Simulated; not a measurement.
# CHClGe (singlet): trial inputs and their diagnosis at distance Ge2–Cl3 = 5.833 Å, part 2 of 3

Gaussian basis; the settings change from run to run. The steps go on from the part before.

### Step 3. Try 2

File in.yaml:

```yaml
crystal:
  periodic: [false, false, false]
  atoms:
    - {symbol: C, position_ang: [0.000000, -0.533628, 2.882802]}
    - {symbol: Ge, position_ang: [0.000000, 0.517271, 1.501135]}
    - {symbol: Cl, position_ang: [0.000000, -0.868726, -4.164808]}
    - {symbol: H, position_ang: [0.000000, -0.363468, 3.956618]}
basis:
  gaussian: {orbitals: 6-31G}
magnetization: {spin_polarized: false}
correlation: {method: bccd_t, electrons: all}
scf: {lower_state_search: off}
```

Started as:

```bash
> dft run in.yaml --threads 1 --pin off --events-out ev --progress --plain --max-ram 2393MiB
```

What it wrote:

```text
Functional definition: HF
  name "HF"
  cite "Fock, Z. Phys. 61, 126 (1930) doi:10.1007/BF01340294"
  parent pbe
  exchange = exact_x
  correlation = 0
these checks for a lower state are left out or cut short: stability, starts, cluster_reference, orbital_swaps, neighbouring_geometries, increment
553 factors; integrals over basis functions are off by at most 4.8e-4 eV
mean field evaluation 1: about -70001.6995 eV, gradient 2.3e1 eV
mean field evaluation 2: about -70001.7232 eV, gradient 2.3e1 eV
mean field evaluation 4: about -70003.2138 eV, gradient 1.6e1 eV
mean field evaluation 8: about -70004.6591 eV, gradient 2.4e0 eV
mean field evaluation 16: about -70004.8252 eV, gradient 6.0e-2 eV
mean field -70004.82527830 eV, -2572.6298780026 hartree, gradient 2.9e-6 eV, S^2 0.000000; 0 other end points of the search recorded, 0 dependent functions left out
reference -70004.82527830 eV, -2572.6298780026 hartree; 28, 28 occupied and 25, 25 virtual orbitals, 553 factors
second order -12.28525530 eV of doubles, -0.00000000 eV of singles
cycle   1  -10.62982723 eV  change   -6.7e-1 eV  update   2.4e-1
cycle   2  -11.71567470 eV  change    -1.1e0 eV  update   1.4e-1
cycle   3  -12.01165764 eV  change   -3.0e-1 eV  update   1.5e-1
cycle   4  -12.47677907 eV  change   -4.7e-1 eV  update   9.4e-2
cycle   5  -12.65915223 eV  change   -1.8e-1 eV  update   9.0e-2
cycle   6  -12.87867901 eV  change   -2.2e-1 eV  update   6.0e-2
cycle   7  -13.00317930 eV  change   -1.2e-1 eV  update   5.4e-2
cycle   8  -13.11519705 eV  change   -1.1e-1 eV  update   3.9e-2
cycle   9  -13.47262181 eV  change   -3.6e-1 eV  update   3.5e-2
cycle  10  -13.28164929 eV  change    1.9e-1 eV  update   2.0e-2
cycle  11  -13.40319864 eV  change   -1.2e-1 eV  update   1.8e-2
cycle  12  -13.52425759 eV  change   -1.2e-1 eV  update   1.4e-2
cycle  13  -13.48937747 eV  change    3.5e-2 eV  update   5.2e-3
cycle  14  -13.46548680 eV  change    2.4e-2 eV  update   3.0e-3
cycle  15  -13.48322259 eV  change   -1.8e-2 eV  update   4.6e-3
cycle  16  -13.50739071 eV  change   -2.4e-2 eV  update   3.2e-3
cycle  17  -13.50350740 eV  change    3.9e-3 eV  update   1.1e-3
cycle  18  -13.50673201 eV  change   -3.2e-3 eV  update   8.2e-4
cycle  19  -13.50551788 eV  change    1.2e-3 eV  update   5.4e-4
cycle  20  -13.50602650 eV  change   -5.1e-4 eV  update   3.7e-4
cycle  21  -13.50634743 eV  change   -3.2e-4 eV  update   2.3e-4
cycle  22  -13.50632843 eV  change    1.9e-5 eV  update   1.8e-4
cycle  23  -13.50610524 eV  change    2.2e-4 eV  update   1.5e-4
cycle  24  -13.50599279 eV  change    1.1e-4 eV  update   1.5e-4
cycle  25  -13.50597821 eV  change    1.5e-5 eV  update   1.5e-4
cycle  26  -13.50597836 eV  change   -1.5e-7 eV  update   1.5e-4
cycle  27  -13.50597871 eV  change   -3.5e-7 eV  update   1.4e-4
cycle  28  -13.50597571 eV  change    3.0e-6 eV  update   1.4e-4
cycle  29  -13.50597012 eV  change    5.6e-6 eV  update   1.4e-4
cycle  30  -13.50596838 eV  change    1.7e-6 eV  update   1.4e-4
cycle  31  -13.50596860 eV  change   -2.2e-7 eV  update   1.4e-4
cycle  32  -13.50596879 eV  change   -1.9e-7 eV  update   1.4e-4
cycle  33  -13.50596862 eV  change    1.7e-7 eV  update   1.4e-4
cycle  34  -13.50596924 eV  change   -6.2e-7 eV  update   1.4e-4
cycle  35  -13.50596765 eV  change    1.6e-6 eV  update   1.4e-4
cycle  36  -13.50596785 eV  change   -2.1e-7 eV  update   1.4e-4
cycle  37  -13.50596840 eV  change   -5.5e-7 eV  update   1.4e-4
cycle  38  -13.50596821 eV  change    1.9e-7 eV  update   1.4e-4
cycle  39  -13.50598520 eV  change   -1.7e-5 eV  update   1.4e-4
cycle  40  -13.50598404 eV  change    1.2e-6 eV  update   1.4e-4
cycle  41  -13.50596459 eV  change    1.9e-5 eV  update   1.4e-4
cycle  42  -13.50641075 eV  change   -4.5e-4 eV  update   1.4e-4
cycle  43  -13.50637219 eV  change    3.9e-5 eV  update   1.6e-4
cycle  44  -13.50772385 eV  change   -1.4e-3 eV  update   1.6e-4
cycle  45  -13.50979316 eV  change   -2.1e-3 eV  update   2.9e-4
cycle  46  -13.51750250 eV  change   -7.7e-3 eV  update   5.6e-4
cycle  47  -13.52680903 eV  change   -9.3e-3 eV  update   1.6e-3
cycle  48  -13.52234793 eV  change    4.5e-3 eV  update   2.9e-3
cycle  49  -13.51788690 eV  change    4.5e-3 eV  update   2.3e-3
cycle  50  -13.51383307 eV  change    4.1e-3 eV  update   1.7e-3
cycle  51  -13.51648425 eV  change   -2.7e-3 eV  update   1.1e-3
cycle  52  -13.51656843 eV  change   -8.4e-5 eV  update   1.5e-3
cycle  53  -13.52051489 eV  change   -3.9e-3 eV  update   1.5e-3
cycle  54  -13.51281113 eV  change    7.7e-3 eV  update   2.0e-3
cycle  55  -13.51292813 eV  change   -1.2e-4 eV  update   9.5e-4
cycle  56  -13.51868457 eV  change   -5.8e-3 eV  update   9.7e-4
cycle  57  -13.51806980 eV  change    6.1e-4 eV  update   1.7e-3
cycle  58  -13.51276756 eV  change    5.3e-3 eV  update   1.6e-3
cycle  59  -13.52032860 eV  change   -7.6e-3 eV  update   9.3e-4
cycle  60  -13.53429084 eV  change   -1.4e-2 eV  update   1.9e-3
cycle  61  -13.51849613 eV  change    1.6e-2 eV  update   3.9e-3
cycle  62  -13.52182718 eV  change   -3.3e-3 eV  update   1.7e-3
cycle  63  -13.51716283 eV  change    4.7e-3 eV  update   2.2e-3
cycle  64  -13.50706113 eV  change    1.0e-2 eV  update   1.5e-3
cycle  65  -13.50668403 eV  change    3.8e-4 eV  update   2.0e-4
cycle  66  -13.50706127 eV  change   -3.8e-4 eV  update   1.7e-4
cycle  67  -13.50671991 eV  change    3.4e-4 eV  update   2.0e-4
cycle  68  -13.50796606 eV  change   -1.2e-3 eV  update   1.7e-4
cycle  69  -13.50774005 eV  change    2.3e-4 eV  update   3.2e-4
cycle  70  -13.51883601 eV  change   -1.1e-2 eV  update   2.7e-4
cycle  71  -13.51300617 eV  change    5.8e-3 eV  update   1.7e-3
cycle  72  -13.51837118 eV  change   -5.4e-3 eV  update   9.7e-4
cycle  73  -13.51322226 eV  change    5.1e-3 eV  update   1.7e-3
cycle  74  -13.54455346 eV  change   -3.1e-2 eV  update   9.8e-4
cycle  75  -13.50637350 eV  change    3.8e-2 eV  update   5.2e-3
cycle  76  -13.50975266 eV  change   -3.4e-3 eV  update   1.4e-4
cycle  77  -13.51979713 eV  change   -1.0e-2 eV  update   5.2e-4
cycle  78  -13.50329769 eV  change    1.6e-2 eV  update   1.9e-3
cycle  79  -13.50318893 eV  change    1.1e-4 eV  update   3.9e-4
cycle  80  -13.50256428 eV  change    6.2e-4 eV  update   4.0e-4
cycle  81  -13.50194875 eV  change    6.2e-4 eV  update   4.8e-4
cycle  82  -13.50103330 eV  change    9.2e-4 eV  update   5.7e-4
cycle  83  -13.50144278 eV  change   -4.1e-4 eV  update   6.9e-4
cycle  84  -13.50108392 eV  change    3.6e-4 eV  update   6.4e-4
cycle  85  -13.50037658 eV  change    7.1e-4 eV  update   6.7e-4
cycle  86  -13.50284259 eV  change   -2.5e-3 eV  update   7.7e-4
cycle  87  -13.64588491 eV  change   -1.4e-1 eV  update   4.5e-4
cycle  88  -13.50703140 eV  change    1.4e-1 eV  update   1.9e-2
cycle  89  -13.51069952 eV  change   -3.7e-3 eV  update   1.9e-4
cycle  90  -13.51088862 eV  change   -1.9e-4 eV  update   6.5e-4
cycle  91  -13.51028408 eV  change    6.0e-4 eV  update   6.7e-4
cycle  92  -13.50999348 eV  change    2.9e-4 eV  update   5.9e-4
cycle  93  -13.51208489 eV  change   -2.1e-3 eV  update   5.5e-4
cycle  94  -13.51062807 eV  change    1.5e-3 eV  update   8.3e-4
cycle  95  -13.51261581 eV  change   -2.0e-3 eV  update   6.4e-4
cycle  96  -13.51247426 eV  change    1.4e-4 eV  update   9.0e-4
cycle  97  -13.49357248 eV  change    1.9e-2 eV  update   8.8e-4
cycle  98  -13.51526357 eV  change   -2.2e-2 eV  update   1.7e-3
cycle  99  -13.51551952 eV  change   -2.6e-4 eV  update   1.3e-3
cycle 100  -13.50208634 eV  change    1.3e-2 eV  update   1.3e-3
cycle 101  -13.49752873 eV  change    4.6e-3 eV  update   5.5e-4
cycle 102  -13.49511866 eV  change    2.4e-3 eV  update   1.2e-3
cycle 103  -13.49837457 eV  change   -3.3e-3 eV  update   1.5e-3
cycle 104  -13.50735355 eV  change   -9.0e-3 eV  update   1.1e-3
cycle 105  -13.51903437 eV  change   -1.2e-2 eV  update   2.4e-4
cycle 106  -13.51064831 eV  change    8.4e-3 eV  update   1.8e-3
cycle 107  -13.51449496 eV  change   -3.8e-3 eV  update   6.6e-4
cycle 108  -13.51478101 eV  change   -2.9e-4 eV  update   1.2e-3
cycle 109  -13.51834472 eV  change   -3.6e-3 eV  update   1.2e-3
cycle 110  -13.52323124 eV  change   -4.9e-3 eV  update   1.7e-3
cycle 111  -13.52123214 eV  change    2.0e-3 eV  update   2.4e-3
cycle 112  -13.51673666 eV  change    4.5e-3 eV  update   2.1e-3
cycle 113  -13.51961987 eV  change   -2.9e-3 eV  update   1.5e-3
cycle 114  -13.51655944 eV  change    3.1e-3 eV  update   1.8e-3
cycle 115  -13.49891322 eV  change    1.8e-2 eV  update   1.4e-3
cycle 116  -13.51083449 eV  change   -1.2e-2 eV  update   1.0e-3
cycle 117  -13.50883768 eV  change    2.0e-3 eV  update   6.6e-4
cycle 118  -13.51870192 eV  change   -9.9e-3 eV  update   4.1e-4
cycle 119  -13.50302752 eV  change    1.6e-2 eV  update   1.7e-3
cycle 120  -13.50214153 eV  change    8.9e-4 eV  update   4.5e-4
cycle 121  -13.50085733 eV  change    1.3e-3 eV  update   5.6e-4
cycle 122  -13.50150487 eV  change   -6.5e-4 eV  update   7.4e-4
cycle 123  -13.50708263 eV  change   -5.6e-3 eV  update   6.5e-4
cycle 124  -13.50418410 eV  change    2.9e-3 eV  update   2.0e-4
cycle 125  -13.51471579 eV  change   -1.1e-2 eV  update   2.9e-4
cycle 126  -13.50494503 eV  change    9.8e-3 eV  update   1.2e-3
cycle 127  -13.50552286 eV  change   -5.8e-4 eV  update   2.1e-4
cycle 128  -13.62552054 eV  change   -1.2e-1 eV  update   1.5e-4
cycle 129  -13.50320200 eV  change    1.2e-1 eV  update   1.6e-2
cycle 130  -13.50519459 eV  change   -2.0e-3 eV  update   4.2e-4
cycle 131  -13.50820669 eV  change   -3.0e-3 eV  update   1.7e-4
cycle 132  -13.51434883 eV  change   -6.1e-3 eV  update   3.3e-4
cycle 133  -13.50978879 eV  change    4.6e-3 eV  update   1.2e-3
cycle 134  -13.50848226 eV  change    1.3e-3 eV  update   5.4e-4
cycle 135  -13.51048832 eV  change   -2.0e-3 eV  update   3.6e-4
cycle 136  -13.51553316 eV  change   -5.0e-3 eV  update   6.1e-4
cycle 137  -13.51132071 eV  change    4.2e-3 eV  update   1.3e-3
cycle 138  -13.53016659 eV  change   -1.9e-2 eV  update   7.2e-4
cycle 139  -13.52213280 eV  change    8.0e-3 eV  update   3.3e-3
cycle 140  -13.51569456 eV  change    6.4e-3 eV  update   2.2e-3
cycle 141  -13.51737917 eV  change   -1.7e-3 eV  update   1.3e-3
cycle 142  -13.50647206 eV  change    1.1e-2 eV  update   1.5e-3
cycle 143  -13.50646615 eV  change    5.9e-6 eV  update   1.4e-4
cycle 144  -13.50681222 eV  change   -3.5e-4 eV  update   1.4e-4
cycle 145  -13.50687307 eV  change   -6.1e-5 eV  update   1.7e-4
cycle 146  -13.50755721 eV  change   -6.8e-4 eV  update   1.7e-4
cycle 147  -13.50549224 eV  change    2.1e-3 eV  update   2.4e-4
cycle 148  -13.51501329 eV  change   -9.5e-3 eV  update   1.6e-4
cycle 149  -13.53367804 eV  change   -1.9e-2 eV  update   1.2e-3
cycle 150  -13.50544560 eV  change    2.8e-2 eV  update   3.7e-3
cycle 151  -13.50574481 eV  change   -3.0e-4 eV  update   1.6e-4
cycle 152  -13.51598175 eV  change   -1.0e-2 eV  update   1.4e-4
cycle 153  -13.50560990 eV  change    1.0e-2 eV  update   1.3e-3
cycle 154  -13.50591903 eV  change   -3.1e-4 eV  update   1.5e-4
cycle 155  -13.50577384 eV  change    1.5e-4 eV  update   1.4e-4
cycle 156  -13.49596934 eV  change    9.8e-3 eV  update   1.4e-4
cycle 157  -13.49162780 eV  change    4.3e-3 eV  update   1.4e-3
cycle 158  -13.51773322 eV  change   -2.6e-2 eV  update   2.0e-3
cycle 159  -13.50174856 eV  change    1.6e-2 eV  update   1.6e-3
cycle 160  -13.50423158 eV  change   -2.5e-3 eV  update   6.2e-4
cycle 161  -13.49521474 eV  change    9.0e-3 eV  update   3.1e-4
cycle 162  -13.49285200 eV  change    2.4e-3 eV  update   1.5e-3
cycle 163  -13.49808957 eV  change   -5.2e-3 eV  update   1.8e-3
cycle 164  -13.49646240 eV  change    1.6e-3 eV  update   1.1e-3
cycle 165  -13.49678401 eV  change   -3.2e-4 eV  update   1.3e-3
cycle 166  -13.49922564 eV  change   -2.4e-3 eV  update   1.3e-3
cycle 167  -13.49865915 eV  change    5.7e-4 eV  update   9.6e-4
cycle 168  -13.49627456 eV  change    2.4e-3 eV  update   1.0e-3
cycle 169  -13.49574266 eV  change    5.3e-4 eV  update   1.4e-3
cycle 170  -13.49590105 eV  change   -1.6e-4 eV  update   1.4e-3
cycle 171  -13.49527296 eV  change    6.3e-4 eV  update   1.4e-3
cycle 172  -13.53828428 eV  change   -4.3e-2 eV  update   1.5e-3
cycle 173  -13.56799015 eV  change   -3.0e-2 eV  update   4.5e-3
cycle 174  -13.50645917 eV  change    6.2e-2 eV  update   8.4e-3
cycle 175  -13.50695593 eV  change   -5.0e-4 eV  update   1.4e-4
cycle 176  -13.50725380 eV  change   -3.0e-4 eV  update   1.7e-4
cycle 177  -13.50763125 eV  change   -3.8e-4 eV  update   2.0e-4
cycle 178  -13.50762901 eV  change    2.2e-6 eV  update   2.4e-4
cycle 179  -13.50853065 eV  change   -9.0e-4 eV  update   2.4e-4
cycle 180  -13.50901410 eV  change   -4.8e-4 eV  update   3.5e-4
cycle 181  -13.51255803 eV  change   -3.5e-3 eV  update   4.1e-4
cycle 182  -13.50209317 eV  change    1.0e-2 eV  update   8.8e-4
cycle 183  -13.51460414 eV  change   -1.3e-2 eV  update   5.7e-4
cycle 184  -13.50350974 eV  change    1.1e-2 eV  update   1.2e-3
cycle 185  -13.51079236 eV  change   -7.3e-3 eV  update   4.0e-4
cycle 186  -13.50692873 eV  change    3.9e-3 eV  update   6.8e-4
cycle 187  -13.51217146 eV  change   -5.2e-3 eV  update   1.8e-4
cycle 188  -13.51538092 eV  change   -3.2e-3 eV  update   8.1e-4
cycle 189  -13.52288994 eV  change   -7.5e-3 eV  update   1.2e-3
cycle 190  -13.51049312 eV  change    1.2e-2 eV  update   2.3e-3
cycle 191  -13.51340109 eV  change   -2.9e-3 eV  update   5.8e-4
cycle 192  -13.53464109 eV  change   -2.1e-2 eV  update   9.7e-4
cycle 193  -13.51028160 eV  change    2.4e-2 eV  update   3.8e-3
cycle 194  -13.51334210 eV  change   -3.1e-3 eV  update   5.6e-4
cycle 195  -13.51400488 eV  change   -6.6e-4 eV  update   9.7e-4
cycle 196  -13.51478041 eV  change   -7.8e-4 eV  update   1.1e-3
cycle 197  -13.57559174 eV  change   -6.1e-2 eV  update   1.2e-3
cycle 198  -13.51981458 eV  change    5.6e-2 eV  update   9.3e-3
cycle 199  -13.53565585 eV  change   -1.6e-2 eV  update   1.8e-3
cycle 200  -13.53380219 eV  change    1.9e-3 eV  update   4.0e-3
cycle 201  -13.53050255 eV  change    3.3e-3 eV  update   3.7e-3
cycle 202  -13.54680889 eV  change   -1.6e-2 eV  update   3.3e-3
cycle 203  -13.56993666 eV  change   -2.3e-2 eV  update   5.5e-3
cycle 204  -13.54549928 eV  change    2.4e-2 eV  update   8.6e-3
cycle 205  -13.50919075 eV  change    3.6e-2 eV  update   5.3e-3
cycle 206  -13.51085981 eV  change   -1.7e-3 eV  update   4.3e-4
cycle 207  -13.50840746 eV  change    2.5e-3 eV  update   6.6e-4
cycle 208  -13.50705280 eV  change    1.4e-3 eV  update   3.3e-4
cycle 209  -13.50587775 eV  change    1.2e-3 eV  update   1.7e-4
cycle 210  -13.50444650 eV  change    1.4e-3 eV  update   1.4e-4
cycle 211  -13.50505644 eV  change   -6.1e-4 eV  update   2.9e-4
cycle 212  -13.50477560 eV  change    2.8e-4 eV  update   2.2e-4
cycle 213  -13.50756756 eV  change   -2.8e-3 eV  update   2.4e-4
cycle 214  -13.70674818 eV  change   -2.0e-1 eV  update   2.4e-4
cycle 215  -13.51630294 eV  change    1.9e-1 eV  update   2.9e-2
cycle 216  -13.50081817 eV  change    1.5e-2 eV  update   1.4e-3
cycle 217  -13.51621551 eV  change   -1.5e-2 eV  update   7.6e-4
cycle 218  -13.51216338 eV  change    4.1e-3 eV  update   1.4e-3
cycle 219  -13.51258936 eV  change   -4.3e-4 eV  update   8.4e-4
cycle 220  -13.51500657 eV  change   -2.4e-3 eV  update   9.0e-4
cycle 221  -13.51174762 eV  change    3.3e-3 eV  update   1.2e-3
cycle 222  -13.50996584 eV  change    1.8e-3 eV  update   7.8e-4
cycle 223  -13.50845040 eV  change    1.5e-3 eV  update   5.3e-4
cycle 224  -13.51542780 eV  change   -7.0e-3 eV  update   3.3e-4
cycle 225  -13.51491567 eV  change    5.1e-4 eV  update   1.3e-3
cycle 226  -13.51525315 eV  change   -3.4e-4 eV  update   1.2e-3
cycle 227  -13.54430576 eV  change   -2.9e-2 eV  update   1.2e-3
cycle 228  -13.51263874 eV  change    3.2e-2 eV  update   5.1e-3
cycle 229  -13.51841968 eV  change   -5.8e-3 eV  update   8.8e-4
cycle 230  -13.56713210 eV  change   -4.9e-2 eV  update   1.6e-3
cycle 231  -13.54402144 eV  change    2.3e-2 eV  update   8.2e-3
cycle 232  -13.53911978 eV  change    4.9e-3 eV  update   5.1e-3
cycle 233  -13.52713354 eV  change    1.2e-2 eV  update   4.4e-3
cycle 234  -13.51436551 eV  change    1.3e-2 eV  update   2.8e-3
cycle 235  -13.50681138 eV  change    7.6e-3 eV  update   1.1e-3
cycle 236  -13.50766368 eV  change   -8.5e-4 eV  update   1.5e-4
cycle 237  -13.52966173 eV  change   -2.2e-2 eV  update   2.4e-4
cycle 238  -13.51719488 eV  change    1.2e-2 eV  update   3.3e-3
cycle 239  -13.52171210 eV  change   -4.5e-3 eV  update   1.5e-3
cycle 240  -13.54099831 eV  change   -1.9e-2 eV  update   2.1e-3
cycle 241  -13.53674352 eV  change    4.3e-3 eV  update   4.7e-3
cycle 242  -13.52513028 eV  change    1.2e-2 eV  update   4.1e-3
cycle 243  -13.51178115 eV  change    1.3e-2 eV  update   2.6e-3
cycle 244  -13.52083384 eV  change   -9.1e-3 eV  update   7.6e-4
cycle 245  -13.51235320 eV  change    8.5e-3 eV  update   2.0e-3
cycle 246  -13.54373488 eV  change   -3.1e-2 eV  update   8.3e-4
cycle 247  -13.49851065 eV  change    4.5e-2 eV  update   5.1e-3
cycle 248  -13.49961289 eV  change   -1.1e-3 eV  update   1.1e-3
cycle 249  -13.50541436 eV  change   -5.8e-3 eV  update   9.3e-4
cycle 250  -13.50633355 eV  change   -9.2e-4 eV  update   1.7e-4
cycle 251  -13.50553376 eV  change    8.0e-4 eV  update   1.3e-4
cycle 252  -13.50550209 eV  change    3.2e-5 eV  update   1.7e-4
cycle 253  -13.50260856 eV  change    2.9e-3 eV  update   1.7e-4
cycle 254  -13.50278226 eV  change   -1.7e-4 eV  update   5.3e-4
cycle 255  -13.52368978 eV  change   -2.1e-2 eV  update   5.1e-4
cycle 256  -13.52924655 eV  change   -5.6e-3 eV  update   2.4e-3
cycle 257  -13.53316426 eV  change   -3.9e-3 eV  update   3.1e-3
cycle 258  -13.52215294 eV  change    1.1e-2 eV  update   3.6e-3
cycle 259  -13.53197630 eV  change   -9.8e-3 eV  update   2.2e-3
cycle 260  -13.50374626 eV  change    2.8e-2 eV  update   3.5e-3
cycle 261  -13.50164581 eV  change    2.1e-3 eV  update   3.7e-4
cycle 262  -13.50190795 eV  change   -2.6e-4 eV  update   6.5e-4
cycle 263  -13.50011812 eV  change    1.8e-3 eV  update   6.2e-4
cycle 264  -13.49990514 eV  change    2.1e-4 eV  update   8.6e-4
cycle 265  -13.49991322 eV  change   -8.1e-6 eV  update   8.9e-4
cycle 266  -13.50088951 eV  change   -9.8e-4 eV  update   8.9e-4
cycle 267  -13.50369468 eV  change   -2.8e-3 eV  update   7.5e-4
cycle 268  -13.50741436 eV  change   -3.7e-3 eV  update   3.7e-4
cycle 269  -13.49136745 eV  change    1.6e-2 eV  update   2.0e-4
cycle 270  -13.50316911 eV  change   -1.2e-2 eV  update   2.1e-3
cycle 271  -13.49887196 eV  change    4.3e-3 eV  update   4.6e-4
cycle 272  -13.49331438 eV  change    5.6e-3 eV  update   1.0e-3
cycle 273  -13.50208792 eV  change   -8.8e-3 eV  update   1.8e-3
cycle 274  -13.50625777 eV  change   -4.2e-3 eV  update   5.9e-4
cycle 275  -13.49870321 eV  change    7.6e-3 eV  update   1.4e-4
cycle 276  -13.51347907 eV  change   -1.5e-2 eV  update   1.1e-3
cycle 277  -13.50266470 eV  change    1.1e-2 eV  update   9.6e-4
cycle 278  -13.50489345 eV  change   -2.2e-3 eV  update   5.3e-4
cycle 279  -13.50264780 eV  change    2.2e-3 eV  update   2.5e-4
cycle 280  -13.51173057 eV  change   -9.1e-3 eV  update   5.3e-4
cycle 281  -13.49644525 eV  change    1.5e-2 eV  update   7.3e-4
cycle 282  -13.49584527 eV  change    6.0e-4 eV  update   1.4e-3
cycle 283  -13.50525639 eV  change   -9.4e-3 eV  update   1.5e-3
cycle 284  -13.51119530 eV  change   -5.9e-3 eV  update   1.8e-4
cycle 285  -13.49716390 eV  change    1.4e-2 eV  update   7.2e-4
cycle 286  -13.49801633 eV  change   -8.5e-4 eV  update   1.3e-3
cycle 287  -13.49751312 eV  change    5.0e-4 eV  update   1.1e-3
cycle 288  -13.50373477 eV  change   -6.2e-3 eV  update   1.2e-3
cycle 289  -13.49621600 eV  change    7.5e-3 eV  update   3.7e-4
cycle 290  -13.52623529 eV  change   -3.0e-2 eV  update   1.4e-3
cycle 291  -13.52521734 eV  change    1.0e-3 eV  update   2.8e-3
cycle 292  -13.52158288 eV  change    3.6e-3 eV  update   2.7e-3
cycle 293  -13.52106188 eV  change    5.2e-4 eV  update   2.2e-3
cycle 294  -13.51964799 eV  change    1.4e-3 eV  update   2.1e-3
cycle 295  -13.51662786 eV  change    3.0e-3 eV  update   1.9e-3
cycle 296  -13.51589576 eV  change    7.3e-4 eV  update   1.5e-3
cycle 297  -13.51513634 eV  change    7.6e-4 eV  update   1.4e-3
cycle 298  -13.52839652 eV  change   -1.3e-2 eV  update   1.2e-3
cycle 299  -13.52639902 eV  change    2.0e-3 eV  update   3.0e-3
Error: not converged in 300 cycles: update norm 2.749e-3, energy change 1.368e-2 eV, smallest ratio of the change in the update to the step in singles and doubles: 8.5e-5
```

Wall time 44 s (1 thread of Intel Xeon Platinum 8488C, shared host).

What is wrong: The run did not converge. It says: «not converged in 300 cycles: update norm 2.749e-3, energy change 1.368e-2 eV, smallest ratio of the change in the update to the step in singles and doubles: 8.5e-5». 

[end of part 2 of 3]
